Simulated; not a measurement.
# An interface of Pt on ZnO, part 2 of 2

The task, for ZnO: build the interface, and read its line-up and energy.

DFT PBE, scalar-relativistic, plane waves, PAW. Earlier steps stand in the parts before.

## (4) The substrate alone at its places in the stack

The COD entry's cell or inner coordinates are ideal or old and differ from later refinements, so a difference from it is no clean test against experiment.

Input file input.yaml:

```yaml
crystal:
  lattice:
    - [5.680217882, 0.0, 0.0]
    - [-2.840108941, 4.9192129848, 0.0]
    - [0.0, 0.0, 30.7430190997]
  atoms:
    - { symbol: O, position: [0.3333291452, 0.3333382364, 0.2548252653] }
    - { symbol: O, position: [0.6666618092, 4.5656e-06, 0.2548334163] }
    - { symbol: O, position: [-4.4874e-06, 0.6666713338, 0.2542953317] }
    - { symbol: Zn, position: [1.6505e-06, 0.3338072676, 0.2644209592] }
    - { symbol: Zn, position: [0.3328594518, -0.0004584042, 0.2644209921] }
    - { symbol: Zn, position: [0.6671253568, 0.6666652872, 0.2644209949] }
    - { symbol: O, position: [6.3519e-06, 0.3344120796, 0.3344196152] }
    - { symbol: O, position: [0.3322547744, -0.0010579356, 0.3344196249] }
    - { symbol: O, position: [0.6677248014, 0.6666605297, 0.3344196443] }
    - { symbol: Zn, position: [0.3333286202, 0.3333382382, 0.3504398759] }
    - { symbol: Zn, position: [0.6666619698, 4.9526e-06, 0.3504315537] }
    - { symbol: Zn, position: [-4.662e-06, 0.6666715231, 0.3514464129] }
    - { symbol: O, position: [0.3333282296, 0.3333387679, 0.4178138361] }
    - { symbol: O, position: [0.6666615426, 5.526e-06, 0.4178035636] }
    - { symbol: O, position: [-4.9959e-06, 0.6666719274, 0.4192992197] }
    - { symbol: Zn, position: [-3.34578e-05, 0.3302071695, 0.4366401642] }
    - { symbol: Zn, position: [0.3364595365, 0.0031085144, 0.4366400983] }
    - { symbol: Zn, position: [0.663558616, 0.6667005661, 0.4366400581] }
    - { symbol: O, position: [-3.91443e-05, 0.3287672672, 0.5032327682] }
    - { symbol: O, position: [0.3378989335, 0.0045448614, 0.503232587] }
    - { symbol: O, position: [0.6621226541, 0.6667066233, 0.5032324034] }
    - { symbol: Zn, position: [0.3333283409, 0.3333405519, 0.5270035149] }
    - { symbol: Zn, position: [0.6666597836, 5.9416e-06, 0.5271282279] }
    - { symbol: Zn, position: [-5.8534e-06, 0.6666725973, 0.5196641466] }
basis:
  ecutwfc: 420
kpoints:
  mp_grid: { grid: [6, 6, 1] }
hamiltonian:
  xc: pbe
scf:
  occupations: { method: gaussian, width: 0.1 }
output:
  forces: true
  stress: true
  eigenvalues: true
efield:
  axis: 3
  dipole_correction: true
  ramp_width: 0.04
```

The run is started by

```console
> dft run input.yaml --threads 8 --pin off --max-ram 20480MiB --backend cpu --events-out ev --progress --plain --runs-dir out
```

Standard output (excerpt; [...] marks lines left out):

```text
[...]
SCF converged after 12 iterations
Free energy (F): -46636.731971 eV
[...]
E sigma→0 (E₀):  -46636.715364 eV
Entropy (-TS):   -0.033214 eV (-1.384 meV/atom)
Fermi energy:    -0.834258 eV
Dipole field:    D = 0.113340 V/Å  (p = 0.538055 e·Å, saw-weighted, corrected)
Work function:   Φ+ = 3.3581 eV   Φ− = 6.8425 eV
Levels:          The Fermi level and band energies are counted from a zero that moves with the ramp; work functions are not
[...]
--- Forces (eV/Å), atoms counted from 1 ---
  atom   1  O      0.00000000    -0.00000000     0.02393796
  atom   2  O      0.00000000     0.00000000     0.02391488
  atom   3  O      0.00000000     0.00000000     0.01331596
  atom   4  Zn    -0.00132479     0.00226095    -0.04799492
  atom   5  Zn    -0.00129565    -0.00227778    -0.04799492
  atom   6  Zn     0.00262044     0.00001682    -0.04799492
  atom   7  O      0.00003405    -0.00032175     0.19042787
  atom   8  O      0.00026162     0.00019036     0.19042787
[...]
--- Stress (GPa, compression-positive) ---
       -0.283316      -0.000000       0.000000
        0.000000      -0.283316       0.000000
        0.000000       0.000000       0.105544
  P = ⅓ Tr σ = -0.1537 GPa (-1.537 kbar)
--- Band table (eV; the first three rows and the last of 8) ---
[...]
```

It took 8.8 s on 8 threads of Intel Xeon 6975P-C (Granite Rapids), shared host; peak memory 3.7 GiB.

Read from this run: work function 3.36 eV (top face), 6.84 eV (bottom face); dipole along +c 0.538 e·Å per cell.

## (5) The film alone at its places in the stack

Input file input.yaml:

```yaml
crystal:
  lattice:
    - [5.680217882, 0.0, 0.0]
    - [-2.840108941, 4.9192129848, 0.0]
    - [0.0, 0.0, 30.7430190997]
  atoms:
    - { symbol: Pt, position: [0.5021376629, 0.1692270297, 0.6023962101] }
    - { symbol: Pt, position: [0.0003931741, 0.1645292357, 0.6023961532] }
    - { symbol: Pt, position: [0.4974378327, 0.6662707655, 0.6023965039] }
    - { symbol: Pt, position: [-1.15836e-05, 0.6666773787, 0.6048099953] }
    - { symbol: Pt, position: [0.33330595, 0.3333592901, 0.677415418] }
    - { symbol: Pt, position: [0.8321463061, 0.3315466993, 0.6780468539] }
    - { symbol: Pt, position: [0.3351197447, 0.8340140478, 0.6780468982] }
    - { symbol: Pt, position: [0.8326521659, 0.834519958, 0.6780466363] }
    - { symbol: Pt, position: [0.166108089, 0.4991196305, 0.7521989526] }
    - { symbol: Pt, position: [0.666196525, 0.5005573879, 0.7521987886] }
    - { symbol: Pt, position: [0.167548111, 0.0004712161, 0.7521986968] }
    - { symbol: Pt, position: [0.6666178885, 4.85394e-05, 0.7523338149] }
basis:
  ecutwfc: 420
kpoints:
  mp_grid: { grid: [6, 6, 1] }
hamiltonian:
  xc: pbe
scf:
  occupations: { method: gaussian, width: 0.1 }
output:
  forces: true
  stress: true
  eigenvalues: true
  write_density: true
  write_potential: true
  elf: true
  volumetric_format: npy
efield:
  axis: 3
  dipole_correction: true
  ramp_width: 0.04
```

The run is started by

```console
> dft run input.yaml --threads 8 --pin off --max-ram 20480MiB --backend cpu --events-out ev --progress --plain --runs-dir out
```

Standard output (excerpt; [...] marks lines left out):

```text
Warning: RAYON_NUM_THREADS=8 ignored (pool sized by the plan → 8); use --threads N
[...]
[... 3 set-up lines as earlier in the session ...]
[...]
Crystal: 12 atoms, lattice volume = 859.028 Å³
Basis set: ecut = 420 eV, 16843 PW (Γ), exchange–correlation on 80×80×432 points (8 copies of the dense FFT grid, shifted against one another)
Bands: 130, of which v1, the nominal top of the filled ones, is band 108 counted from 1 (107 counted from 0)
[... 2 set-up lines as earlier in the session ...]
k-points: 20 of 36 (time reversal used)
[...]
SCF iter   1: F=—  HF=-150270.529093 eV  |F-HF|=—  |Δ(HF+E_count)|=         —  Δρ=7.49e-3  dr2=8.59e-1  ethr=1.77e-3  p=0.001 e·Å  D=1.16e-4 V/Å  ΔV_dip=-0.00 eV  dr2_dipole=1.48e-3  V_vac-E_F(+/−)=5.35/5.36 eV  ⟨swp⟩=8.8  Hψ=11523  notcnv=0  defer=49
[...]
WARN: The output density's exchange-correlation potential varies sharply where the density is thin. Do not read a vacuum level from v_tot or v_xc, or from such a field of the output density. On a cell that repeats whose density bears no net charge and no dipole along the vacuum's axis use [...]
SCF converged after 12 iterations
Free energy (F): -150270.477968 eV
[...]
E sigma→0 (E₀):  -150270.392513 eV
Entropy (-TS):   -0.170911 eV (-14.243 meV/atom)
Fermi energy:    0.317719 eV
Dipole field:    D = 0.000016 V/Å  (p = 0.000074 e·Å, saw-weighted, corrected)
Work function:   Φ+ = 5.7745 eV   Φ− = 5.7749 eV
Levels:          The Fermi level and band energies are counted from a zero that moves with the ramp; work functions are not
[...]
--- Forces (eV/Å), atoms counted from 1 ---
  atom   1  Pt    -0.01679116    -0.06566046     0.22907112
  atom   2  Pt    -0.04838849     0.04736535     0.22905437
  atom   3  Pt     0.06523088     0.01826231     0.22903244
  atom   4  Pt     0.00008315    -0.00004370    -0.09598382
  atom   5  Pt    -0.00006471     0.00004503    -0.05148226
  atom   6  Pt     0.01724074     0.02146578    -0.09623445
  atom   7  Pt    -0.02725763     0.00427484    -0.09625468
  atom   8  Pt     0.00985783    -0.02565658    -0.09621580
[...]
--- Stress (GPa, compression-positive) ---
       -4.395098       0.000081      -0.000019
        0.000081      -4.394998       0.000010
       -0.000019       0.000010      -0.364460
  P = ⅓ Tr σ = -3.0515 GPa (-30.515 kbar)
--- Band table (eV; the first three rows and the last of 20) ---
[...]
```

Run time: 24 s. Hardware: 8 threads of Intel Xeon 6975P-C (Granite Rapids), shared host; peak memory 4.6 GiB.

From the log: work function 5.77 eV.

## (6) What the interface gives

| quantity | value |
| --- | --- |
| distance across the interface | 2.31 Å |
| slope of the mean potential in base and film | -0.143, -0.062 eV/Å |
| excess energy, interface and two free faces | 4.19 J/m² |
| work of separation, rigid parts | 2.23 J/m² |

## (7) Outcome

This closing draws on all 2 parts.

```
                                                      quantity      value
excess energy, interface and two free faces (shift (0.5, 0.5))  4.19 J/m²
            work of separation, rigid parts (shift (0.5, 0.5))  2.23 J/m²
```

In words: The running mean of the potential is not flat in the middle of the layers, so no offset or barrier is read from so thin a stack. Against the base's bulk and the strained film's bulk the cell costs 4.19 J/m² for the interface and two free faces. Pulling the frozen parts apart takes 2.23 J/m². Spin-orbit coupling is left out for Pt. Spin polarisation is off in the runs that give these values; a magnetic solution could lie lower.
